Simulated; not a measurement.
# ZrGeSe: structure and electronic properties, part 3 of 3

This session takes ZrGeSe and sets out to find the equilibrium cell, compute bands, density of states and charges and compare with the cell as listed.

DFT PBE, scalar-relativistic, plane waves, PAW. The steps go on from the part before.

## 4. Static run: bands, density of states and charges

Contents of input.yaml:

```yaml
crystal:
  lattice:
    - [3.7300800433, 0.0, 0.0]
    - [0.0, 3.7300800433, 0.0]
    - [0.0, 0.0, 8.3915852628]
  atoms:
    - { symbol: Zr, position: [0.0, 0.5, 0.2618126718] }
    - { symbol: Zr, position: [0.5, 0.0, 0.7381873282] }
    - { symbol: Ge, position: [0.0, 0.0, 0.0] }
    - { symbol: Ge, position: [0.5, 0.5, 0.0] }
    - { symbol: Se, position: [0.0, 0.5, 0.6214581181] }
    - { symbol: Se, position: [0.5, 0.0, 0.3785418819] }
basis:
  ecutwfc: 420
kpoints:
  mp_grid: { grid: [10, 10, 4] }
  band_path:
    path:
      - [[0.0, 0.0, 0.0], [0.0, 0.5, 0.0], [0.5, 0.5, 0.0], [0.0, 0.0, 0.0], [0.0, 0.0, 0.5], [0.0, 0.5, 0.5], [0.5, 0.5, 0.5], [0.0, 0.0, 0.5]]
      - [[0.0, 0.5, 0.0], [0.0, 0.5, 0.5]]
      - [[0.5, 0.5, 0.0], [0.5, 0.5, 0.5]]
    npoints: 14
hamiltonian:
  xc: pbe
scf:
  occupations: { method: gaussian, width: 0.1 }
  n_extra_bands: 15
output:
  forces: true
  stress: true
  eigenvalues: true
  populations: true
  dos: { projected: true, de: 0.02, nscf_kmesh: { grid: [15, 15, 6] } }
  bader: true
  write_density: true
  write_potential: true
  elf: true
  volumetric_format: npy
```

On the command line:

```sh
> dft run input.yaml --threads 1 --pin off --max-ram 2560MiB --backend cpu --events-out ev --progress --plain --runs-dir out
```

Standard output:

```text
Warning: RAYON_NUM_THREADS=1 ignored (pool sized by the plan → 1); use --threads N
scf.n_extra_bands = 15 over 42 filled bands (N_el = 84.0): the run solves 57 bands
[... 10 set-up lines as earlier in the session ...]
Crystal: 6 atoms, lattice volume = 116.756 Å³
Basis set: ecut = 420 eV, 2301 PW (Γ), exchange–correlation on 50×50×120 points (8 copies of the dense FFT grid, shifted against one another)
Bands: 57, of which v1, the nominal top of the filled ones, is band 42 counted from 1 (41 counted from 0)
[... 1 set-up line as earlier in the session ...]
Space group: P4/nmm (ITA 129), of the structure as read, at distance tolerance 4.9e-5 Å
k-points: 63 of 400
[... 10 set-up lines as earlier in the session ...]
SCF iter   1: F=—  HF=-27902.092808 eV  |F-HF|=—  |Δ(HF+E_count)|=         —  Δρ=3.88e-3  dr2=3.58e-2  ethr=1.77e-3  ⟨swp⟩=5.2  Hψ=13732  notcnv=0  defer=17
preconditioner: auto → Kerker (q_TF=auto, 2.583 Å⁻¹)  [metal: Δε(μ)=0.019 eV  Ē_g=9.299 eV  σ=0.100 eV  W_gap=0.11  n_scr=38 (ndim 8)  ℏωp=18.2 eV  f_vac=0.000  D(μ)=1.29/eV (n_scr^D=2)]
SCF iter   2: F=—  HF=-27902.093450 eV  |F-HF|=—  |Δ(HF+E_count)|=   6.42e-4  Δρ=2.14e-3  dr2=1.29e-2  ethr=4.26e-5  ⟨swp⟩=1.0  Hψ=4159  notcnv=0  defer=31
SCF iter   3: F=—  HF=-27902.094564 eV  |F-HF|=—  |Δ(HF+E_count)|=   1.11e-3  Δρ=5.54e-4  dr2=2.15e-3  ethr=1.54e-5  ⟨swp⟩=2.0  Hψ=3521  notcnv=0  defer=31
SCF iter   4: F=—  HF=-27902.094352 eV  |F-HF|=—  |Δ(HF+E_count)|=   2.12e-4  Δρ=2.85e-4  dr2=3.72e-4  ethr=2.56e-6  ⟨swp⟩=2.0  Hψ=4642  notcnv=0  defer=31
SCF iter   5: F=—  HF=-27902.094229 eV  |F-HF|=—  |Δ(HF+E_count)|=   1.23e-4  Δρ=1.93e-4  dr2=8.36e-5  ethr=4.43e-7  ⟨swp⟩=2.0  Hψ=4618  notcnv=0  defer=31
SCF iter   6: F=—  HF=-27902.094264 eV  |F-HF|=—  |Δ(HF+E_count)|=   3.47e-5  Δρ=4.02e-5  dr2=2.49e-6  ethr=9.95e-8  ⟨swp⟩=2.0  Hψ=3805  notcnv=0  defer=31
SCF iter   7: F=—  HF=-27902.094264 eV  |F-HF|=—  |Δ(HF+E_count)|=   6.94e-7  Δρ=1.41e-5  dr2=3.06e-7  ethr=2.97e-9  ⟨swp⟩=2.0  Hψ=5669  notcnv=0  defer=31
SCF iter   8: F=-27902.094264 eV  HF=-27902.094264 eV  |F-HF|=1.77e-8  |Δ(HF+E_count)|=   3.60e-7  Δρ=8.08e-6  dr2=7.07e-8  ethr=1.19e-10  ⟨swp⟩=12.5  Hψ=28020  notcnv=0
SCF 1 converged in 8 iterations: F = -27902.094264 eV  dr2 = 7.07e-8
NSCF: frozen V_eff on 129 k-points
NSCF: frozen V_eff on 144 k-points
SCF converged after 8 iterations
Free energy (F): -27902.094264 eV
Harris-Foulkes:  -27902.094264 eV  (|F-HF|=1.77e-8)
Internal energy: -27902.087957 eV  (E = F + TS)
E sigma→0 (E₀):  -27902.091110 eV
Entropy (-TS):   -0.006307 eV (-1.051 meV/atom)
Fermi energy:    13.691545 eV
--- Per-component energies (eV) ---
  E_band       = -998.323444
  E_kinetic    = 1129.513495
  E_local      = -9765.247279  (includes V_loc(G=0)·N_el)
  E_nonlocal   = -196.412196
  E_hartree    = 4447.233039
  E_xc         = -687.100080
  E_vxc        = -713.389666  (∫ρ·V_xc dr)
  E_paw        = -13769.569056  (= ΣΔE_a)
  E_vpaw       = -347.252829  (= ΣTr[D̂ρ^β])
  E_aug_tail   = -0.000624  (compensation charges beyond the density's cutoff)
  E_ewald      = -9060.505256
  E_smearing   = -0.006307  (= −TS)
  E_closure    = 0.000000  (closes the sum)
  Σ components = -27902.094264   (vs F -27902.094264, Δ=0.00e0)
--- Forces (eV/Å), atoms counted from 1 ---
  atom   1  Zr     0.00000000     0.00000000    -0.00159030
  atom   2  Zr     0.00000000     0.00000000     0.00159030
  atom   3  Ge     0.00000000     0.00000000    -0.00000000
  atom   4  Ge     0.00000000     0.00000000     0.00000000
  atom   5  Se     0.00000000     0.00000000     0.00132788
  atom   6  Se     0.00000000     0.00000000    -0.00132788
  max |Σ_I F_I| component: 1.02e-17 eV/Å
--- Stress (GPa, compression-positive) ---
       -0.017569       0.000000       0.000000
        0.000000      -0.017569       0.000000
        0.000000       0.000000       0.002964
  P = ⅓ Tr σ = -0.0107 GPa (-0.107 kbar)
--- Band table (eV; the first three rows and the last of 63) ---
  k-point 0: bands = ["-36.0965", "-36.0963", "-34.6257", "-34.6240", "-34.6189", "-34.6179", "-34.6064", "-34.6064", "-34.6043", "-34.6043", "-34.6015", "-34.6008", "-14.1501", "-14.1204", "-14.0930", "-14.0930", "-14.0928", "-14.0928", "-11.0855", "-10.9790", "-10.8584", "-10.8381", "-10.8381", "-10.7819", "-10.7509", "-10.7509", "-10.7048", "-10.6852", "-1.1675", "0.2115", "1.6933", "8.3272", "8.7033", "9.6355", "10.0744", "10.0744", "11.0844", "11.0844", "11.5295", "11.8927", "11.8927", "12.7823", "13.3789", "13.9272", "14.7413", "14.8643", "14.9071", "14.9071", "16.2922", "17.3437", "17.3437", "18.0928", "18.1804", "18.6837", "19.1844", "20.2397", "21.5315"]
  k-point 1: bands = ["-36.0965", "-36.0963", "-34.6257", "-34.6240", "-34.6189", "-34.6179", "-34.6064", "-34.6064", "-34.6043", "-34.6043", "-34.6015", "-34.6008", "-14.1465", "-14.1240", "-14.0944", "-14.0944", "-14.0914", "-14.0914", "-11.0855", "-10.9790", "-10.8584", "-10.8381", "-10.8381", "-10.7819", "-10.7509", "-10.7509", "-10.7048", "-10.6852", "-1.1380", "0.1431", "1.7360", "7.8672", "9.5161", "9.6518", "10.0980", "10.0980", "11.0156", "11.0156", "11.4354", "11.9300", "11.9300", "12.0912", "13.5518", "14.1201", "14.7542", "14.8504", "15.0144", "15.0144", "16.1501", "17.1508", "17.1508", "18.0268", "18.1258", "18.4218", "19.4285", "20.9254", "21.2172"]
  k-point 2: bands = ["-36.0965", "-36.0963", "-34.6257", "-34.6240", "-34.6189", "-34.6179", "-34.6064", "-34.6064", "-34.6043", "-34.6043", "-34.6015", "-34.6008", "-14.1410", "-14.1295", "-14.0950", "-14.0950", "-14.0908", "-14.0908", "-11.0855", "-10.9791", "-10.8584", "-10.8381", "-10.8381", "-10.7819", "-10.7508", "-10.7508", "-10.7048", "-10.6851", "-1.1061", "0.0749", "1.7762", "7.6576", "9.6688", "10.1242", "10.1242", "10.6520", "10.8839", "10.9490", "10.9490", "11.3500", "11.9624", "11.9624", "13.7256", "14.4016", "14.7727", "14.8310", "15.1386", "15.1386", "15.8352", "16.9481", "16.9481", "17.7261", "17.9468", "18.4385", "20.6657", "21.0159", "21.0159"]
  k-point 62: bands = ["-36.0833", "-36.0833", "-34.6232", "-34.6232", "-34.6171", "-34.6171", "-34.6069", "-34.6069", "-34.6043", "-34.6043", "-34.6010", "-34.6010", "-14.2096", "-14.2096", "-14.2085", "-14.2085", "-14.1030", "-14.1030", "-10.9640", "-10.9640", "-10.8634", "-10.8634", "-10.8467", "-10.8467", "-10.7432", "-10.7432", "-10.7055", "-10.7055", "0.2080", "0.2080", "5.5785", "5.5785", "7.7783", "7.7783", "7.8019", "7.8019", "10.0561", "10.0561", "10.3325", "10.3325", "11.4710", "11.4710", "14.9196", "14.9196", "16.2202", "16.2202", "16.4181", "16.4181", "16.8316", "16.8316", "18.0816", "18.0816", "19.2951", "19.2951", "20.7752", "20.7752", "21.6214"]
--- Löwdin populations: 6 sites ---
  site symbol       q [e]
     0     Zr     11.4787
     1     Zr     11.4787
     2     Ge     14.1665
     3     Ge     14.1665
     4     Se     16.2491
     5     Se     16.2491
  spilling = 0.002517 (of n_electrons = 84.000000)
--- Bader charges: 6 sites ---
  site symbol  charge [e]  shift [e]
     0     Zr      1.6082     0.0002
     1     Zr      1.6082     0.0002
     2     Ge     -0.5675     0.0000
     3     Ge     -0.5675     0.0000
     4     Se     -1.0407     0.0002
     5     Se     -1.0407     0.0002
  estimated error of the sums over rays = 7.3e-4 e
```

Run time: 2.5 min. Hardware: 1 thread of Arm Neoverse V1, shared host; peak memory 0.79 GiB.

By site:

| atom | Löwdin electrons | Bader charge (e) | Bader volume (Å³) |
| --- | --- | --- | --- |
| Zr1 | 11.48 | +1.61 | 14.4 |
| Zr2 | 11.48 | +1.61 | 14.4 |
| Ge3 | 14.17 | -0.57 | 19.4 |
| Ge4 | 14.17 | -0.57 | 19.4 |
| Se5 | 16.25 | -1.04 | 24.5 |
| Se6 | 16.25 | -1.04 | 24.5 |

The Löwdin counts miss 0.21 of the 84 electrons, which the atomic orbitals do not span, so they are no charges.

bands.tsv at the labelled points (eV, zero at the Fermi level; the bands nearest the Fermi level):

```tsv
point	band 39	band 40	band 41	band 42	band 43	band 44	band 45	band 46
Γ	-2.16	-1.80	-1.80	-0.91	-0.31	0.24	1.05	1.17
X	-1.85	-1.85	-0.60	-0.60	0.47	0.47	1.78	1.78
M	-3.64	-3.64	-2.22	-2.22	2.53	2.53	2.54	2.54
Γ	-2.16	-1.80	-1.80	-0.91	-0.31	0.24	1.05	1.17
Z	-2.74	-2.34	-1.73	-1.73	0.03	0.71	1.08	1.14
R	-1.70	-1.70	-0.37	-0.37	0.65	0.65	1.76	1.76
A	-3.36	-3.36	-2.22	-2.22	1.23	1.23	2.53	2.53
Z	-2.74	-2.34	-1.73	-1.73	0.03	0.71	1.08	1.14
X	-1.85	-1.85	-0.60	-0.60	0.47	0.47	1.78	1.78
R	-1.70	-1.70	-0.37	-0.37	0.65	0.65	1.76	1.76
M	-3.64	-3.64	-2.22	-2.22	2.53	2.53	2.54	2.54
A	-3.36	-3.36	-2.22	-2.22	1.23	1.23	2.53	2.53
```

Counts of states by energy window (eV from the Fermi level), total and by projection:

```csv
from,to,total,Zr 5s,Zr 4d,Ge 4s,Ge 4p,Se 4p
-8,-7,0.55,0.00,0.07,0.32,0.14,0.01
-7,-6,0.73,0.04,0.11,0.17,0.14,0.26
-6,-5,3.61,0.19,0.57,0.15,0.44,2.16
-5,-4,2.69,0.12,0.49,0.12,0.53,1.34
-4,-3,5.38,0.07,1.22,0.07,0.78,3.12
-3,-2,3.72,0.03,1.21,0.07,1.30,1.03
-2,-1,3.39,0.02,1.37,0.06,1.15,0.72
-1,0,1.06,0.01,0.52,0.05,0.29,0.16
0,1,2.40,0.02,1.74,0.10,0.20,0.20
1,2,5.64,0.09,4.01,0.30,0.46,0.38
2,3,5.78,0.12,3.86,0.28,0.56,0.60
3,4,3.95,0.08,2.14,0.12,0.61,0.75
4,5,3.51,0.65,0.86,0.08,0.94,0.34
```

The solved bands begin to run out at 5.9 eV, so nothing above is shown.

Below -8 eV lie 63 or so more states.

Density in a lattice plane of the grid's cell (edges 3.73 and 8.39 Å, at 0.000 of the third edge), which holds Zr and Ge and Se.

Ten even steps from ' ' (0.05 e/Å³) to '@' (56.59 e/Å³):
```
..                  
                    
                    
                    
                    
                    
                    
                    
                    
                    
                    
        ..++..      
        ..==..      
                    
                    
                    
                    
                    
..                  
@@::              ::
```
Columns run along the first of these edges and rows up along the second, over one cell in 10 and 20 even steps from the bottom left corner. Atoms in the plane (fractional): Zr at (0.50, 0.74), Ge at (0.00, 0.00), Se at (0.50, 0.38).

ELF in the same plane.

Ten even steps from ' ' (0.03) to '@' (0.85):
```
  ..==++--::--++==..
++++**++......++**++
####++::--==--::++##
++--..**@@%%@@**..--
::....%%##..##%%....
......##%%++%%##....
....  --##%%##--  ..
        ......      
      ::++**++::    
    ::##@@@@@@##::  
  ..**%%@@%%@@%%**..
  --%%%%++::++%%%%--
..==%%@@++::++@@%%==
..--##%%%%##%%%%##--
::::==**######**==::
++==::::::::::::::==
####==..      ..==##
++++++--      --++++
  ..----..  ..----..
--  --==::..::==--  
```
Columns run along the first of these edges and rows up along the second, over one cell in 10 and 20 even steps from the bottom left corner. Atoms in the plane (fractional): Zr at (0.50, 0.74), Ge at (0.00, 0.00), Se at (0.50, 0.38).

Both are smooth fields of the valence electrons: close to the nuclei they are not physical.

The highest ELF values outside the cores: 0.86 in the shell around Se, 0.8 Å from Se; 0.69 beside Ge, off the lines to its neighbours, 1.2 Å from Ge.

## 5. Variant: mixing.algorithm anderson, mixing.beta 0.7

Contents of input.yaml:

```yaml
crystal:
  lattice:
    - [3.7300800433, 0.0, 0.0]
    - [0.0, 3.7300800433, 0.0]
    - [0.0, 0.0, 8.3915852628]
  atoms:
    - { symbol: Zr, position: [0.0, 0.5, 0.2618126718] }
    - { symbol: Zr, position: [0.5, 0.0, 0.7381873282] }
    - { symbol: Ge, position: [0.0, 0.0, 0.0] }
    - { symbol: Ge, position: [0.5, 0.5, 0.0] }
    - { symbol: Se, position: [0.0, 0.5, 0.6214581181] }
    - { symbol: Se, position: [0.5, 0.0, 0.3785418819] }
basis:
  ecutwfc: 420
kpoints:
  mp_grid: { grid: [10, 10, 4] }
hamiltonian:
  xc: pbe
scf:
  occupations: { method: gaussian, width: 0.1 }
  mixing: { algorithm: anderson, beta: 0.7 }
output:
  forces: true
  eigenvalues: true
  stress: true
```

On the command line:

```sh
> dft run input.yaml --threads 1 --pin off --max-ram 2560MiB --backend cpu --events-out ev --progress --plain --runs-dir out
```

Standard output, cut to the lines that bear on the results:

```text
Warning: RAYON_NUM_THREADS=1 ignored (pool sized by the plan → 1); use --threads N
[...]
[... 5 set-up lines as earlier in the session ...]
[...]
Crystal: 6 atoms, lattice volume = 116.756 Å³
[...]
  atom   3  Ge     0.00000000     0.00000000    -0.00000000
  atom   4  Ge     0.00000000     0.00000000     0.00000000
  atom   5  Se     0.00000000     0.00000000     0.00134038
  atom   6  Se     0.00000000     0.00000000    -0.00134038
[...]
--- Stress (GPa, compression-positive) ---
       -0.017719       0.000000       0.000000
        0.000000      -0.017719       0.000000
        0.000000       0.000000       0.003196
  P = ⅓ Tr σ = -0.0107 GPa (-0.107 kbar)
--- Band table (eV; the first three rows and the last of 63) ---
[...]
```

Wall time 25 s (1 thread of Arm Neoverse V1, shared host); peak memory 0.56 GiB.

| run | ending | energy change | pressure (GPa) | gap (eV) | force (eV/Å) | cycles | time |
| --- | --- | --- | --- | --- | --- | --- | --- |
| step 4 | converged | 0 | 0.0 | 0.00 | 0.00 | 8 | 2.5 min |
| variant | converged | 0.0 meV/atom | 0.0 | 0.00 | 0.00 | 8 | 25 s |

Energy and cycle count are those of the reference, so the change (mixing) left the result and the number of cycles as they were.

## 6. Back to the database's cell

Contents of input.yaml:

```yaml
crystal:
  lattice:
    - [3.706, 0.0, 0.0]
    - [0.0, 3.706, 0.0]
    - [0.0, 0.0, 8.271]
  atoms:
    - { symbol: Zr, position: [0.0, 0.5, 0.263] }
    - { symbol: Zr, position: [0.5, 0.0, 0.737] }
    - { symbol: Ge, position: [0.0, 0.0, 0.0] }
    - { symbol: Ge, position: [0.5, 0.5, 0.0] }
    - { symbol: Se, position: [0.0, 0.5, 0.62] }
    - { symbol: Se, position: [0.5, 0.0, 0.38] }
basis:
  ecutwfc: 420
kpoints:
  mp_grid: { grid: [10, 10, 4] }
hamiltonian:
  xc: pbe
scf:
  occupations: { method: gaussian, width: 0.1 }
output:
  forces: true
  stress: true
  eigenvalues: true
  populations: true
```

On the command line:

```sh
> dft run input.yaml --threads 1 --pin off --max-ram 2560MiB --backend cpu --events-out ev --progress --plain --runs-dir out
```

Standard output, cut to the lines that bear on the results:

```text
Warning: RAYON_NUM_THREADS=1 ignored (pool sized by the plan → 1); use --threads N
[...]
[... 5 set-up lines as earlier in the session ...]
[...]
Crystal: 6 atoms, lattice volume = 113.598 Å³
[...]
--- Stress (GPa, compression-positive) ---
        2.747026      -0.000000      -0.000000
       -0.000000       2.747026       0.000000
       -0.000000       0.000000       3.488718
  P = ⅓ Tr σ = 2.9943 GPa (29.943 kbar)
--- Band table (eV; the first three rows and the last of 63) ---
[...]
--- Löwdin populations: 6 sites ---
  site symbol       q [e]
     0     Zr     11.5103
     1     Zr     11.5103
     2     Ge     14.1590
     3     Ge     14.1590
     4     Se     16.2253
     5     Se     16.2253
  spilling = 0.002509 (of n_electrons = 84.000000)
```

It took 32 s on 1 thread of Arm Neoverse V1, shared host; peak memory 0.55 GiB.

Site by site:

| atom | Löwdin electrons |
| --- | --- |
| Zr1 | 11.51 |
| Zr2 | 11.51 |
| Ge3 | 14.16 |
| Ge4 | 14.16 |
| Se5 | 16.23 |
| Se6 | 16.23 |

The Löwdin counts miss 0.21 of the 84 electrons, which the atomic orbitals do not span, so they are no charges.

## 7. Changing settings: dispersion d4

input.yaml, as its differences from that of step 6:

```diff
@@ -18,2 +18,3 @@
   xc: pbe
+  dispersion: d4
 scf:
@@ -22,4 +23,3 @@
   forces: true
+  eigenvalues: true
   stress: true
-  eigenvalues: true
-  populations: true
```

On the command line:

```sh
> dft run input.yaml --threads 1 --pin off --max-ram 2560MiB --backend cpu --events-out ev --progress --plain --runs-dir out
```

Standard output, cut to the lines that bear on the results:

```text
Warning: RAYON_NUM_THREADS=1 ignored (pool sized by the plan → 1); use --threads N
[...]
[... 5 set-up lines as earlier in the session ...]
[...]
Crystal: 6 atoms, lattice volume = 113.598 Å³
[...]
  atom   3  Ge    -0.00000000     0.00000000     0.00000000
  atom   4  Ge     0.00000000     0.00000000     0.00000000
  atom   5  Se     0.00000000     0.00000000     0.04206439
  atom   6  Se    -0.00000000     0.00000000    -0.04206439
[...]
--- Stress (GPa, compression-positive) ---
       -0.214887      -0.000000      -0.000000
       -0.000000      -0.214887       0.000000
       -0.000000       0.000000       0.541434
  P = ⅓ Tr σ = 0.0372 GPa (0.372 kbar)
--- Band table (eV; the first three rows and the last of 63) ---
[...]
```

It took 25 s on 1 thread of Arm Neoverse V1, shared host; peak memory 0.55 GiB.

| run | ending | energy change | pressure (GPa) | gap (eV) | force (eV/Å) | cycles | time |
| --- | --- | --- | --- | --- | --- | --- | --- |
| step 6 | converged | 0 | 3.0 | 0.00 | 0.04 | 8 | 32 s |
| variant | converged | -369.8 meV/atom (offset of the dispersion model) | 0.0 | 0.00 | 0.04 | 8 | 25 s |

Changing the dispersion term moves the energy by -369.8 meV/atom, and the pressure goes from 3.0 to 0.0 GPa. The dispersion term adds attraction between atoms and pulls the pressure down.

## 8. The listed cell with its atoms relaxed

input.yaml, as its differences from that of step 6:

```diff
@@ -24,2 +24,5 @@
   eigenvalues: true
-  populations: true
+relax:
+  adjacent_minimum: "off"
+  f_tol: 0.01
+  max_steps: 40
```

On the command line:

```sh
> dft run input.yaml --threads 1 --pin off --max-ram 2560MiB --backend cpu --events-out ev --progress --plain --runs-dir out
```

Standard output, cut to the lines that bear on the results:

```text
Warning: output.stress: scf.convergence.dr2_threshold = 1e-7 eV (the SCF's general default) is looser than the 6e-10 eV advised for a printed stress (1e-10 eV for each atom of the cell: 6). What an SCF threshold leaves in a stress goes as its square root, and in the free energy as the [...]
Warning: RAYON_NUM_THREADS=1 ignored (pool sized by the plan → 1); use --threads N
[...]
[... 3 set-up lines as earlier in the session ...]
[...]
  P = ⅓ Tr σ = 2.9893 GPa (29.893 kbar)
--- Band table (eV; the first three rows and the last of 63) ---
[...]
--- Relaxed structure (3 steps of the walk, 2 accepted, 0 SCFs on fresh bases) ---
  F+E_penalty+E_count = -27902.06461395 eV   max|allowed force component| = 5.628e-4 eV/Å
  atoms:
    - { symbol: Zr, position: [-7.247084438097039e-35, 0.5, 0.2633035493194683] }
    - { symbol: Zr, position: [0.5, 0.0, 0.7366964506805318] }
    - { symbol: Ge, position: [1.3946070053144723e-34, 0.0, 8.738984987591218e-21] }
    - { symbol: Ge, position: [0.5, 0.5, 8.738984987591218e-21] }
    - { symbol: Se, position: [-6.435086181727623e-35, 0.5, 0.6202866044784928] }
    - { symbol: Se, position: [0.5, 0.0, 0.3797133955215073] }
```

Wall time 79 s (1 thread of Arm Neoverse V1, shared host); peak memory 0.56 GiB.

The steps of the relaxation:

| step | E - E(step 1) (eV/cell) | largest force component (eV/Å) |
| --- | --- | --- |
| 1 | 0.0000 | 0.0423 |
| 2 | 0.0010 | 0.1033 |
| 3 | -0.0002 | 0.0006 |

Step 1 is the start. Step 2 was tried and not accepted.

## 9. Results

The summary covers parts 1 to 3. Changes of volume or cell count from the first structure of part 1.

```
                                                                    quantity                                                                      value
                                                                relaxed cell  a = 3.730 Å, b = 3.730 Å, c = 8.392 Å, α = 90.00°, β = 90.00°, γ = 90.00°
                                                        space group (0.01 Å)                                                           P4/nmm (No. 129)
                                                                      volume                                                              19.46 Å³/atom
     formation energy (elements from runs with the same settings, not shown)                                                              -1.05 eV/atom
                                                                         gap                                                               none (metal)
                                                   states at the Fermi level                                                       0.37 per eV per cell
                                                               Bader charges                                             Zr +1.61, Ge -0.57, Se -1.04 e
                                                                 listed cell             5.0 meV/atom above the relaxed cell, 3.0 GPa, gap none (metal)
                                                  listed cell, atoms relaxed             5.0 meV/atom above the relaxed cell, 3.0 GPa, gap none (metal)
step 5, run with mixing.algorithm anderson, mixing.beta 0.7 (against step 4)                                                               0.0 meV/atom
                             step 7, run with dispersion d4 (against step 6)                     -369.8 meV/atom; the pressure goes from 3.0 to 0.0 GPa
```

Relaxation raised the volume by 2.8 %. PBE usually gives cells somewhat too large. It comes out metallic. Of the projected weight within 0.25 eV of the Fermi level, the largest part is Zr 4d (68 %) and Ge 4p (15 %). Charge transfer between the atoms is strong (Bader charges up to 1.6 e). Held at the listed cell, the crystal is under 3.0 GPa and lies 5.0 meV/atom higher.
